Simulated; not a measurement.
# SiNi: further runs on the relaxed cell, part 3 of 4

The task, for SiNi: relax it again with other functionals.

DFT PBE, scalar-relativistic, plane waves, PAW. The steps go on from the part before. Steps at another level of theory say so in their titles or inputs.

### Step 4. Relaxing with PBE+D3(BJ)

input.yaml

```yaml
crystal:
  lattice:
    - [3.0552835513, 0.0, 0.0]
    - [0.0, 3.2583147497, 0.0]
    - [0.0, 0.0, 4.7093899711]
  atoms:
    - { symbol: Si, position: [0.5, 0.5, 0.8431827248] }
    - { symbol: Si, position: [0.0, 0.0, 0.1568172752] }
    - { symbol: Ni, position: [0.5, 0.5, 0.342305983] }
    - { symbol: Ni, position: [0.0, 0.0, 0.657694017] }
basis:
  ecutwfc: 420
kpoints:
  mp_grid: { grid: [14, 12, 10] }
hamiltonian:
  xc: pbe
  dispersion: d3bj
scf:
  occupations: { method: gaussian, width: 0.1 }
output:
  forces: true
  stress: true
  eigenvalues: true
relax:
  adjacent_minimum: "off"
  f_tol: 0.005
  max_steps: 50
  cell: { stress_tol: 0.05 }
```

Started as:

```console
dft run input.yaml --threads 1 --pin off --max-ram 2560MiB --backend cpu --events-out ev --progress --plain --runs-dir out
```

Output:

```text
Warning: RAYON_NUM_THREADS=1 ignored (pool sized by the plan → 1); use --threads N
Engine: dft, aarch64-unknown-linux-gnu
Pseudopotentials: kind: paw
Pseudopotential: Si, paw, valence charge 4, recommended cutoff 420 eV (normal), Si.paw
Pseudopotential: Ni, paw, valence charge 18, recommended cutoff 420 eV (normal), Ni.paw
Functional definition: PBE
  parameter kappa = 0.804
  parameter beta = 0.06672455060314922
  exchange = pbe_x(kappa = kappa, mu = beta*pi^2/3)
  correlation = pbe_c(beta = beta)
Crystal: 4 atoms, lattice volume = 46.882 Å³
Basis set: ecut = 420 eV, 919 PW (Γ), exchange–correlation on 48×48×64 points (8 copies of the dense FFT grid, shifted against one another)
Bands: 27, of which v1, the nominal top of the filled ones, is band 22 counted from 1 (21 counted from 0)
Symmetry: 8 space group operations
Space group: Pmmn (ITA 59), of the structure as read, at distance tolerance 3.6e-5 Å
k-points: 336 of 1680
Non-local potential: Si, projectors of the file, l = 0: 2, l = 1: 2, l = 2: 2
Non-local potential: Ni, projectors of the file, l = 0: 3, l = 1: 2, l = 2: 3, l = 3: 1
PAW form: soft (Blöchl's): semilocal exchange-correlation on the pseudo side does not see the compensation charge
PAW one-centre angular grid: Si, 110 points (default); XC on 64 Gauss nodes
PAW one-centre angular grid: Ni, 590 points (default); XC on 64 Gauss nodes
Initial density: superposition of atomic densities (neutral atoms: chi_scale 0, normalization atom), corrected by the library's trained network
Initial wavefunctions: pseudopotential atomic-orbital guess
Functional: x = pbe(κ = 0.804, μ = 0.2195149727645171), c = pbe(β = 0.06672455060314922)
SCF iter   1: F=—  HF=-12954.802643 eV  |F-HF|=—  |Δ(HF+E_count)|=         —  Δρ=4.80e-3  dr2=3.85e-3  ethr=1.77e-3  ⟨swp⟩=5.2  Hψ=37994  notcnv=0
preconditioner: auto → Kerker (q_TF=auto, 2.700 Å⁻¹)  [metal: Δε(μ)=0.029 eV  Ē_g=7.357 eV  σ=0.100 eV  W_gap=0.16  n_scr=16 (ndim 8)  ℏωp=28.7 eV  f_vac=0.000  D(μ)=1.12/eV (n_scr^D=6)]
SCF iter   2: F=—  HF=-12954.801773 eV  |F-HF|=—  |Δ(HF+E_count)|=   8.70e-4  Δρ=2.38e-3  dr2=1.29e-3  ethr=8.76e-6  ⟨swp⟩=2.0  Hψ=15987  notcnv=0
SCF iter   3: F=—  HF=-12954.801484 eV  |F-HF|=—  |Δ(HF+E_count)|=   2.89e-4  Δρ=7.02e-4  dr2=1.72e-4  ethr=2.92e-6  ⟨swp⟩=2.4  Hψ=13399  notcnv=0
SCF iter   4: F=—  HF=-12954.801456 eV  |F-HF|=—  |Δ(HF+E_count)|=   2.78e-5  Δρ=1.78e-4  dr2=1.74e-5  ethr=3.92e-7  ⟨swp⟩=2.6  Hψ=15244  notcnv=0
SCF iter   5: F=—  HF=-12954.801450 eV  |F-HF|=—  |Δ(HF+E_count)|=   6.15e-6  Δρ=7.14e-5  dr2=2.00e-6  ethr=3.95e-8  ⟨swp⟩=2.0  Hψ=13365  notcnv=0
SCF iter   6: F=—  HF=-12954.801450 eV  |F-HF|=—  |Δ(HF+E_count)|=   1.98e-7  Δρ=1.23e-5  dr2=1.14e-7  ethr=4.55e-9  ⟨swp⟩=1.3  Hψ=9240  notcnv=0
SCF iter   7: F=-12954.801450 eV  HF=-12954.801450 eV  |F-HF|=3.47e-9  |Δ(HF+E_count)|=   1.78e-8  Δρ=3.60e-6  dr2=3.87e-9  ethr=2.27e-10  ⟨swp⟩=6.2  Hψ=37418  notcnv=0
SCF 1 converged in 7 iterations: F = -12954.801450 eV  dr2 = 3.87e-9
relax step   1: F+E_penalty+E_count = -12954.80144999 eV  Δ(F+E_penalty+E_count) = +0.000e0 eV  max|allowed force component| = 3.283e-2 eV/Å  Δτ_max = 0.0000 Å  P = -6.280 GPa  Ω = 46.882 Å³  (7 SCF iters, dr2 threshold 1.00e-7 eV, accepted)
Crystal: 4 atoms, lattice volume = 45.868 Å³
Basis set: ecut = 420 eV, 907 PW (Γ), exchange–correlation on 48×48×64 points (8 copies of the dense FFT grid, shifted against one another)
Initial density: handed on by an earlier stage of this run
Initial wavefunctions: those handed on with the density
iter 1 solved again at ethr=4.17e-6 eV; its pass at ethr=3.10e-3 eV (dr2=1.84e-3 eV) is discarded
SCF iter   1: F=—  HF=-12954.830859 eV  |F-HF|=—  |Δ(HF+E_count)|=         —  Δρ=2.59e-3  dr2=1.66e-3  ethr=4.17e-6  ⟨swp⟩=1.6  Hψ=45706  notcnv=0
preconditioner: auto → Kerker (q_TF=auto, 2.709 Å⁻¹)  [metal: Δε(μ)=0.011 eV  Ē_g=7.501 eV  σ=0.100 eV  W_gap=0.06  n_scr=16 (ndim 8)  ℏωp=29.0 eV  f_vac=0.000  D(μ)=1.11/eV (n_scr^D=6)]
SCF iter   2: F=—  HF=-12954.830583 eV  |F-HF|=—  |Δ(HF+E_count)|=   2.75e-4  Δρ=8.09e-4  dr2=1.90e-4  ethr=3.76e-6  ⟨swp⟩=1.8  Hψ=12036  notcnv=0
SCF iter   3: F=—  HF=-12954.830513 eV  |F-HF|=—  |Δ(HF+E_count)|=   7.05e-5  Δρ=2.81e-4  dr2=3.56e-5  ethr=4.32e-7  ⟨swp⟩=1.4  Hψ=11286  notcnv=0
SCF iter   4: F=—  HF=-12954.830506 eV  |F-HF|=—  |Δ(HF+E_count)|=   6.91e-6  Δρ=1.40e-4  dr2=1.05e-5  ethr=8.10e-8  ⟨swp⟩=2.3  Hψ=14172  notcnv=0
iter 5 did not close the SCF: its close was put off for the readings that it lacked (scf_convergence_deferred on its scf_iter line)
SCF iter   5: F=-12954.830504 eV  HF=-12954.830504 eV  |F-HF|=1.97e-7  |Δ(HF+E_count)|=   1.68e-6  Δρ=1.16e-5  dr2=1.71e-7  ethr=2.39e-8  ⟨swp⟩=1.3  Hψ=9650  notcnv=0
SCF iter   6: F=-12954.830504 eV  HF=-12954.830504 eV  |F-HF|=4.47e-9  |Δ(HF+E_count)|=   1.06e-9  Δρ=3.93e-6  dr2=7.79e-9  ethr=3.90e-10  ⟨swp⟩=3.0  Hψ=34407  notcnv=0
SCF 2 converged in 6 iterations: F = -12954.830504 eV  dr2 = 7.79e-9
relax step   2: F+E_penalty+E_count = -12954.83050428 eV  Δ(F+E_penalty+E_count) = -2.905e-2 eV  max|allowed force component| = 4.232e-2 eV/Å  Δτ_max = 0.0058 Å  P = -2.917 GPa  Ω = 45.868 Å³  energy of the carried Pulay correction = +3.045e-4 eV  (6 SCF iters, dr2 threshold 4.00e-7 eV, accepted)
Crystal: 4 atoms, lattice volume = 45.047 Å³
Basis set: ecut = 420 eV, 887 PW (Γ), exchange–correlation on 48×48×64 points (8 copies of the dense FFT grid, shifted against one another)
iter 1 solved again at ethr=4.33e-6 eV; its pass at ethr=3.10e-3 eV (dr2=1.91e-3 eV) is discarded
SCF iter   1: F=—  HF=-12954.838139 eV  |F-HF|=—  |Δ(HF+E_count)|=         —  Δρ=2.47e-3  dr2=1.60e-3  ethr=4.33e-6  ⟨swp⟩=1.7  Hψ=44892  notcnv=0
preconditioner: auto → Kerker (q_TF=auto, 2.718 Å⁻¹)  [metal: Δε(μ)=0.016 eV  Ē_g=7.623 eV  σ=0.100 eV  W_gap=0.09  n_scr=16 (ndim 8)  ℏωp=29.3 eV  f_vac=0.000  D(μ)=1.12/eV (n_scr^D=6)]
SCF iter   2: F=—  HF=-12954.837887 eV  |F-HF|=—  |Δ(HF+E_count)|=   2.52e-4  Δρ=7.08e-4  dr2=1.46e-4  ethr=3.65e-6  ⟨swp⟩=1.9  Hψ=12529  notcnv=0
SCF iter   3: F=—  HF=-12954.837823 eV  |F-HF|=—  |Δ(HF+E_count)|=   6.36e-5  Δρ=2.61e-4  dr2=2.42e-5  ethr=3.31e-7  ⟨swp⟩=1.3  Hψ=10820  notcnv=0
SCF iter   4: F=—  HF=-12954.837819 eV  |F-HF|=—  |Δ(HF+E_count)|=   4.26e-6  Δρ=1.19e-4  dr2=6.67e-6  ethr=5.50e-8  ⟨swp⟩=2.2  Hψ=13755  notcnv=0
iter 5 did not close the SCF: its close was put off for the readings that it lacked (scf_convergence_deferred on its scf_iter line)
SCF iter   5: F=-12954.837818 eV  HF=-12954.837818 eV  |F-HF|=2.52e-7  |Δ(HF+E_count)|=   9.70e-7  Δρ=1.77e-5  dr2=2.33e-7  ethr=1.52e-8  ⟨swp⟩=1.2  Hψ=9523  notcnv=0
SCF iter   6: F=-12954.837818 eV  HF=-12954.837818 eV  |F-HF|=7.63e-9  |Δ(HF+E_count)|=   5.40e-8  Δρ=2.72e-6  dr2=6.70e-9  ethr=5.30e-10  ⟨swp⟩=3.0  Hψ=36124  notcnv=0
SCF 3 converged in 6 iterations: F = -12954.837818 eV  dr2 = 6.70e-9
relax step   3: F+E_penalty+E_count = -12954.83781770 eV  Δ(F+E_penalty+E_count) = -7.313e-3 eV  max|allowed force component| = 1.217e-2 eV/Å  Δτ_max = 0.0014 Å  P = +0.273 GPa  Ω = 45.047 Å³  energy of the carried Pulay correction = +5.557e-4 eV  (6 SCF iters, dr2 threshold 4.00e-7 eV, accepted)
Crystal: 4 atoms, lattice volume = 45.101 Å³
iter 1 solved again at ethr=2.81e-8 eV; its pass at ethr=3.10e-3 eV (dr2=1.24e-5 eV) is discarded
SCF iter   1: F=—  HF=-12954.837981 eV  |F-HF|=—  |Δ(HF+E_count)|=         —  Δρ=2.10e-4  dr2=1.13e-5  ethr=2.81e-8  ⟨swp⟩=3.2  Hψ=50021  notcnv=0
preconditioner: auto → Kerker (q_TF=auto, 2.717 Å⁻¹)  [metal: Δε(μ)=0.003 eV  Ē_g=7.620 eV  σ=0.100 eV  W_gap=0.02  n_scr=16 (ndim 8)  ℏωp=29.3 eV  f_vac=0.000  D(μ)=1.12/eV (n_scr^D=6)]
SCF iter   2: F=—  HF=-12954.837967 eV  |F-HF|=—  |Δ(HF+E_count)|=   1.44e-5  Δρ=1.08e-4  dr2=4.20e-6  ethr=2.57e-8  ⟨swp⟩=1.0  Hψ=9073  notcnv=0
iter 3 did not close the SCF: its close was put off for the readings that it lacked (scf_convergence_deferred on its scf_iter line)
SCF iter   3: F=-12954.837966 eV  HF=-12954.837966 eV  |F-HF|=2.29e-7  |Δ(HF+E_count)|=   8.33e-7  Δρ=2.63e-5  dr2=2.93e-7  ethr=9.55e-9  ⟨swp⟩=2.7  Hψ=14269  notcnv=0
iter 4 did not close the SCF: its close was put off for the readings that it lacked (scf_convergence_deferred on its scf_iter line)
SCF iter   4: F=-12954.837966 eV  HF=-12954.837966 eV  |F-HF|=5.61e-8  |Δ(HF+E_count)|=   7.93e-8  Δρ=1.22e-5  dr2=6.15e-8  ethr=6.66e-10  ⟨swp⟩=2.0  Hψ=13496  notcnv=0
iter 5 did not close the SCF: its close was put off for the readings that it lacked (scf_convergence_deferred on its scf_iter line)
SCF iter   5: F=-12954.837966 eV  HF=-12954.837966 eV  |F-HF|=9.93e-10  |Δ(HF+E_count)|=   9.10e-9  Δρ=1.47e-6  dr2=1.47e-9  ethr=1.40e-10  ⟨swp⟩=1.4  Hψ=11356  notcnv=0
SCF iter   6: F=-12954.837966 eV  HF=-12954.837966 eV  |F-HF|=7.64e-11  |Δ(HF+E_count)|=  4.73e-11  Δρ=6.55e-7  dr2=1.66e-10  ethr=3.33e-12  ⟨swp⟩=1.5  Hψ=27172  notcnv=0
SCF 4 converged in 6 iterations: F = -12954.837966 eV  dr2 = 1.66e-10
relax step   4: F+E_penalty+E_count = -12954.83796615 eV  Δ(F+E_penalty+E_count) = -1.484e-4 eV  max|allowed force component| = 5.640e-3 eV/Å  Δτ_max = 0.0009 Å  P = +0.040 GPa  Ω = 45.101 Å³  energy of the carried Pulay correction = +5.392e-4 eV  (6 SCF iters, dr2 threshold 4.00e-7 eV, accepted)
Crystal: 4 atoms, lattice volume = 45.116 Å³
Basis set: ecut = 420 eV, 893 PW (Γ), exchange–correlation on 48×48×64 points (8 copies of the dense FFT grid, shifted against one another)
iter 1 solved again at ethr=6.17e-8 eV; its pass at ethr=3.10e-3 eV (dr2=2.72e-5 eV) is discarded
SCF iter   1: F=—  HF=-12954.838126 eV  |F-HF|=—  |Δ(HF+E_count)|=         —  Δρ=3.65e-4  dr2=2.78e-5  ethr=6.17e-8  ⟨swp⟩=3.0  Hψ=51363  notcnv=0
preconditioner: auto → Kerker (q_TF=auto, 2.717 Å⁻¹)  [metal: Δε(μ)=0.020 eV  Ē_g=7.618 eV  σ=0.100 eV  W_gap=0.11  n_scr=16 (ndim 8)  ℏωp=29.3 eV  f_vac=0.000  D(μ)=1.13/eV (n_scr^D=6)]
SCF iter   2: F=—  HF=-12954.838112 eV  |F-HF|=—  |Δ(HF+E_count)|=   1.43e-5  Δρ=2.07e-4  dr2=1.13e-5  ethr=6.17e-8  ⟨swp⟩=1.0  Hψ=9072  notcnv=0
SCF iter   3: F=—  HF=-12954.838110 eV  |F-HF|=—  |Δ(HF+E_count)|=   1.86e-6  Δρ=2.64e-5  dr2=2.49e-7  ethr=2.57e-8  ⟨swp⟩=2.7  Hψ=14107  notcnv=0
iter 4 did not close the SCF: its close was put off for the readings that it lacked (scf_convergence_deferred on its scf_iter line)
SCF iter   4: F=-12954.838110 eV  HF=-12954.838110 eV  |F-HF|=6.14e-9  |Δ(HF+E_count)|=   5.31e-8  Δρ=5.48e-6  dr2=1.08e-8  ethr=5.66e-10  ⟨swp⟩=2.5  Hψ=14618  notcnv=0
iter 5 did not close the SCF: its close was put off for the readings that it lacked (scf_convergence_deferred on its scf_iter line)
SCF iter   5: F=-12954.838110 eV  HF=-12954.838110 eV  |F-HF|=2.14e-9  |Δ(HF+E_count)|=   1.02e-9  Δρ=2.99e-6  dr2=2.23e-9  ethr=2.45e-11  ⟨swp⟩=2.1  Hψ=15334  notcnv=0
SCF iter   6: F=-12954.838110 eV  HF=-12954.838110 eV  |F-HF|=2.35e-10  |Δ(HF+E_count)|=  3.37e-10  Δρ=9.44e-7  dr2=3.02e-10  ethr=5.06e-12  ⟨swp⟩=2.0  Hψ=27313  notcnv=0
SCF 5 converged in 6 iterations: F = -12954.838110 eV  dr2 = 3.02e-10
relax step   5: F+E_penalty+E_count = -12954.83810992 eV  Δ(F+E_penalty+E_count) = -1.438e-4 eV  max|allowed force component| = 3.710e-4 eV/Å  Δτ_max = 0.0010 Å  P = -0.085 GPa  Ω = 45.116 Å³  energy of the carried Pulay correction = +5.346e-4 eV  (6 SCF iters, dr2 threshold 6.18e-8 eV, accepted)
Crystal: 4 atoms, lattice volume = 45.079 Å³
iter 1 solved again at ethr=3.44e-8 eV; its pass at ethr=3.10e-3 eV (dr2=1.52e-5 eV) is discarded
SCF iter   1: F=—  HF=-12954.838194 eV  |F-HF|=—  |Δ(HF+E_count)|=         —  Δρ=2.95e-4  dr2=1.48e-5  ethr=3.44e-8  ⟨swp⟩=3.0  Hψ=51587  notcnv=0
preconditioner: auto → Kerker (q_TF=auto, 2.717 Å⁻¹)  [metal: Δε(μ)=0.018 eV  Ē_g=7.624 eV  σ=0.100 eV  W_gap=0.10  n_scr=16 (ndim 8)  ℏωp=29.3 eV  f_vac=0.000  D(μ)=1.14/eV (n_scr^D=6)]
SCF iter   2: F=—  HF=-12954.838182 eV  |F-HF|=—  |Δ(HF+E_count)|=   1.21e-5  Δρ=1.60e-4  dr2=5.78e-6  ethr=3.36e-8  ⟨swp⟩=1.0  Hψ=9072  notcnv=0
SCF iter   3: F=—  HF=-12954.838181 eV  |F-HF|=—  |Δ(HF+E_count)|=   4.53e-7  Δρ=2.73e-5  dr2=3.31e-7  ethr=1.31e-8  ⟨swp⟩=2.3  Hψ=12958  notcnv=0
SCF iter   4: F=—  HF=-12954.838181 eV  |F-HF|=—  |Δ(HF+E_count)|=   7.02e-8  Δρ=1.55e-5  dr2=8.70e-8  ethr=7.51e-10  ⟨swp⟩=2.0  Hψ=13601  notcnv=0
iter 5 did not close the SCF: its close was put off for the readings that it lacked (scf_convergence_deferred on its scf_iter line)
SCF iter   5: F=-12954.838181 eV  HF=-12954.838181 eV  |F-HF|=4.27e-10  |Δ(HF+E_count)|=   1.34e-8  Δρ=2.21e-6  dr2=1.70e-9  ethr=1.98e-10  ⟨swp⟩=2.7  Hψ=13421  notcnv=0
SCF iter   6: F=-12954.838181 eV  HF=-12954.838181 eV  |F-HF|=7.82e-11  |Δ(HF+E_count)|=  1.00e-10  Δρ=7.24e-7  dr2=2.04e-10  ethr=3.87e-12  ⟨swp⟩=2.1  Hψ=30150  notcnv=0
SCF 6 converged in 6 iterations: F = -12954.838181 eV  dr2 = 2.04e-10
relax step   6: F+E_penalty+E_count = -12954.83818109 eV  Δ(F+E_penalty+E_count) = -7.117e-5 eV  max|allowed force component| = 3.012e-3 eV/Å  Δτ_max = 0.0000 Å  P = +0.011 GPa  Ω = 45.079 Å³  energy of the carried Pulay correction = +5.459e-4 eV  (6 SCF iters, dr2 threshold 5.34e-8 eV, accepted)
Basis set: ecut = 420 eV, 893 PW (Γ), exchange–correlation on 40×48×64 points (8 copies of the dense FFT grid, shifted against one another)
Initial wavefunctions: pseudopotential atomic-orbital guess (no wavefunctions were taken with the density)
iter 1 solved again at ethr=4.18e-7 eV; its pass at ethr=3.10e-3 eV (dr2=1.84e-4 eV) is discarded
SCF iter   1: F=—  HF=-12954.837668 eV  |F-HF|=—  |Δ(HF+E_count)|=         —  Δρ=4.99e-5  dr2=1.69e-7  ethr=4.18e-7  ⟨swp⟩=2.9  Hψ=59220  notcnv=0
eigensolver tolerance schedule: the retry pair's looser diagonalisation over-reported the residual by 1089.74 of it (diagonalisation noise at 0.17 of the residual, at the tolerance the schedule requests for it); recorded, not acted on — ethr = c·dr2/N_el stays at c = 1.0e-1
preconditioner: auto → Kerker (q_TF=auto, 2.717 Å⁻¹)  [metal: Δε(μ)=0.019 eV  Ē_g=7.624 eV  σ=0.100 eV  W_gap=0.10  n_scr=16 (ndim 8)  ℏωp=29.3 eV  f_vac=0.000  D(μ)=1.14/eV (n_scr^D=6)]
SCF iter   2: F=—  HF=-12954.837640 eV  |F-HF|=—  |Δ(HF+E_count)|=   2.73e-5  Δρ=5.65e-5  dr2=8.58e-7  ethr=3.83e-10  ⟨swp⟩=2.2  Hψ=16636  notcnv=0
SCF iter   3: F=—  HF=-12954.837640 eV  |F-HF|=—  |Δ(HF+E_count)|=   7.52e-8  Δρ=1.48e-5  dr2=6.09e-8  ethr=3.83e-10  ⟨swp⟩=2.5  Hψ=14728  notcnv=0
SCF iter   4: F=—  HF=-12954.837640 eV  |F-HF|=—  |Δ(HF+E_count)|=   5.11e-9  Δρ=1.88e-6  dr2=4.83e-10  ethr=1.39e-10  ⟨swp⟩=2.0  Hψ=12718  notcnv=0
SCF iter   5: F=—  HF=-12954.837640 eV  |F-HF|=—  |Δ(HF+E_count)|=   1.58e-9  Δρ=7.25e-7  dr2=1.58e-10  ethr=1.10e-12  ⟨swp⟩=2.0  Hψ=16477  notcnv=0
SCF iter   6: F=-12954.837640 eV  HF=-12954.837640 eV  |F-HF|=1.82e-12  |Δ(HF+E_count)|=  9.09e-12  Δρ=1.37e-7  dr2=7.74e-12  ethr=1.00e-12  ⟨swp⟩=3.0  Hψ=34284  notcnv=0
SCF 7 converged in 6 iterations: F = -12954.837640 eV  dr2 = 7.74e-12
relax step   7: F+E_penalty+E_count = -12954.83764029 eV  Δ(F+E_penalty+E_count) = +5.408e-4 eV  max|allowed force component| = 2.921e-3 eV/Å  Δτ_max = 0.0000 Å  P = +0.016 GPa  Ω = 45.079 Å³  stress off target by 3.29e-2 GPa  SCF on the basis re-selected at this cell (its energy is not comparable with the rows above)  (6 SCF iters)
basis re-selected at this cell: Δ(F+E_penalty+E_count) = +5.408e-4 eV, ΔP = +0.006 GPa vs the last step (what re-selecting the basis moved, of the pressure what is left beyond the Pulay correction that the steps carried, after the strain that the cell walked since its last selection, with what the two solves' SCF thresholds leave and, on support functions, any second-order correction that the steps lacked; it is no measure of the basis error at this ecutwfc). The dense FFT grid was sized anew with the basis: this SCF ran on 20×24×32 points, the steps before it on 24×24×32, so part of this shift can come from that change (see relax.cell in the input reference). This SCF's stress stands 3.29e-2 GPa from its target on what of the cell is left free (relax.cell.stress_tol is 5.00e-2 GPa) and its largest allowed force component is 2.92e-3 eV/Å (relax.f_tol is 5.00e-3 eV/Å): within both
SCF converged after 6 iterations
Free energy (F): -12954.837640 eV
Harris-Foulkes:  -12954.837640 eV  (|F-HF|=1.82e-12)
Internal energy: -12954.831960 eV  (E = F + TS)
E sigma→0 (E₀):  -12954.834800 eV
Entropy (-TS):   -0.005680 eV (-1.420 meV/atom)
Fermi energy:    16.361766 eV
--- Per-component energies (eV) ---
  E_band       = -589.179500
  E_kinetic    = 659.788366
  E_local      = -8860.761204  (includes V_loc(G=0)·N_el)
  E_nonlocal   = 1321.099869
  E_hartree    = 3835.170652
  E_xc         = -286.116753
  E_vxc        = -320.554231  (∫ρ·V_xc dr)
  E_paw        = -4286.681029  (= ΣΔE_a)
  E_vpaw       = -1059.094352  (= ΣTr[D̂ρ^β])
  E_aug_tail   = 0.001061  (compensation charges beyond the density's cutoff)
  E_ewald      = -5335.335400
  E_disp       = -1.997522  (pairwise vdW)
  E_smearing   = -0.005680  (= −TS)
  E_closure    = -0.000000  (closes the sum)
  Σ components = -12954.837640   (vs F -12954.837640, Δ=0.00e0)
--- Forces (eV/Å), atoms counted from 1 ---
  atom   1  Si     0.00000000     0.00000000    -0.00292105
  atom   2  Si     0.00000000     0.00000000     0.00292105
  atom   3  Ni     0.00000000     0.00000000    -0.00079971
  atom   4  Ni     0.00000000     0.00000000     0.00079971
  max |Σ_I F_I| component: 1.08e-19 eV/Å
--- Stress (GPa, compression-positive) ---
       -0.004202       0.000000       0.000000
        0.000000       0.032891       0.000000
        0.000000       0.000000       0.020164
  P = ⅓ Tr σ = 0.0163 GPa (0.163 kbar)
--- Band table (eV; the first three rows and the last of 336) ---
  k-point 0: bands = ["-87.6663", "-87.6564", "-48.1888", "-48.1594", "-48.0723", "-48.0335", "-47.9936", "-47.9624", "2.1838", "8.0467", "9.6410", "12.0364", "12.6598", "13.2855", "13.4491", "13.5200", "13.6333", "13.6982", "13.9929", "14.3417", "14.3769", "15.2427", "17.2633", "19.4179", "21.6004", "21.8110", "23.4270"]
  k-point 1: bands = ["-87.6663", "-87.6564", "-48.1888", "-48.1594", "-48.0723", "-48.0335", "-47.9936", "-47.9624", "2.2381", "7.6711", "9.8933", "12.0583", "12.6440", "13.2883", "13.4532", "13.5779", "13.6171", "13.6324", "13.9541", "14.3371", "14.5571", "15.4104", "17.3805", "19.3828", "21.4312", "21.5786", "23.1272"]
  k-point 2: bands = ["-87.6663", "-87.6564", "-48.1887", "-48.1596", "-48.0723", "-48.0335", "-47.9936", "-47.9624", "2.3939", "6.9518", "10.2819", "12.1164", "12.6003", "13.2973", "13.4642", "13.5047", "13.5396", "13.6518", "13.8574", "14.3250", "15.1948", "15.8387", "17.7073", "19.2909", "20.6368", "21.5233", "22.4463"]
  k-point 335: bands = ["-87.6603", "-87.6603", "-48.1727", "-48.1727", "-48.0640", "-48.0640", "-47.9854", "-47.9854", "8.9462", "8.9462", "9.4542", "9.4542", "11.3305", "11.3305", "12.6301", "12.6301", "13.5029", "13.5029", "14.3027", "14.3027", "14.7845", "14.7845", "15.9763", "15.9763", "17.4373", "17.4373", "24.4815"]
--- Relaxed structure (6 steps of the walk, 6 accepted, 1 SCFs on fresh bases) ---
  F+E_penalty+E_count = -12954.83764029 eV   max|allowed force component| = 2.921e-3 eV/Å   (the final SCF, on the basis selected at the relaxed cell)
  cell:  # Å, volume = 45.0792 Å³
    - [2.977448359187346, 0.0, 0.0]
    - [0.0, 3.237268335640125, 0.0]
    - [0.0, 0.0, 4.676845177396064]
  atoms:
    - { symbol: Si, position: [0.5, 0.5, 0.8440676451168593] }
    - { symbol: Si, position: [0.0, 0.0, 0.15593235488314078] }
    - { symbol: Ni, position: [0.5, 0.5, 0.3433358146271006] }
    - { symbol: Ni, position: [0.0, 0.0, 0.6566641853728996] }
```

It took 2.8 min on 1 thread of Arm Neoverse V2, shared host; peak memory 0.57 GiB.

Relaxation path:

```csv
step,energy from step 1 (eV/cell),largest force component (eV/Å),pressure (GPa),volume (Å³)
1,0.0000,0.0328,-6.28,46.88
2,-0.0291,0.0423,-2.92,45.87
3,-0.0364,0.0122,0.27,45.05
4,-0.0365,0.0056,0.04,45.10
5,-0.0367,0.0004,-0.08,45.12
6,-0.0367,0.0030,0.01,45.08
7,-0.0362,0.0029,0.02,45.08
```

Step 1 is the start. Step 7 repeats the geometry before it on a plane-wave basis chosen anew for that cell, so its energy need not be comparable with the rows above.

|  | before | after | change |
| --- | --- | --- | --- |
| a (Å) | 3.055 | 2.977 | -2.5 % |
| b (Å) | 3.258 | 3.237 | -0.6 % |
| c (Å) | 4.709 | 4.677 | -0.7 % |
| volume (Å³/atom) | 11.72 | 11.27 | -3.8 % |
| shortest distance (Å) | 2.351 | 2.335 | -0.7 % |
| space group (0.01 Å) | Pmmn | Pmmn | same |

Forces and stress were held to the start's 8 operations: a distortion of lower symmetry was not tested.

### Step 5. A further run, with the input changed

input.yaml

```yaml
crystal:
  lattice:
    - [2.9774483592, 0.0, 0.0]
    - [0.0, 3.2372683356, 0.0]
    - [0.0, 0.0, 4.6768451774]
  atoms:
    - { symbol: Si, position: [0.5, 0.5, 0.8440676451] }
    - { symbol: Si, position: [0.0, 0.0, 0.1559323549] }
    - { symbol: Ni, position: [0.5, 0.5, 0.3433358146] }
    - { symbol: Ni, position: [0.0, 0.0, 0.6566641854] }
basis:
  ecutwfc: 420
kpoints:
  mp_grid: { grid: [14, 12, 10] }
hamiltonian:
  xc: pbe
  dispersion: d3bj
scf:
  occupations: { method: fixed }
  max_iter: 100
output:
  forces: true
  eigenvalues: true
  stress: true
```

Started as:

```console
dft run input.yaml --threads 1 --pin off --max-ram 2560MiB --backend cpu --events-out ev --progress --plain --runs-dir out
```

Output, shortened:

```text
Warning: RAYON_NUM_THREADS=1 ignored (pool sized by the plan → 1); use --threads N
[...]
[... 4 set-up lines as earlier in the session ...]
[...]
Crystal: 4 atoms, lattice volume = 45.079 Å³
[...]
  atom   1  Si     0.00000000     0.00000000    -0.03664674
  atom   2  Si     0.00000000     0.00000000     0.03664674
  atom   3  Ni     0.00000000     0.00000000    -0.00850179
  atom   4  Ni     0.00000000     0.00000000     0.00850179
[...]
--- Stress (GPa, compression-positive) ---
       -2.296980       0.000000       0.000000
        0.000000       2.092121       0.000000
        0.000000       0.000000       0.083068
  P = ⅓ Tr σ = -0.0406 GPa (-0.406 kbar)
--- Band table (eV; the first three rows and the last of 336) ---
[... band rows left out ...]
[...]
```

It took 26 s on 1 thread of Arm Neoverse V2, shared host; peak memory 0.54 GiB.

[end of part 3 of 4]
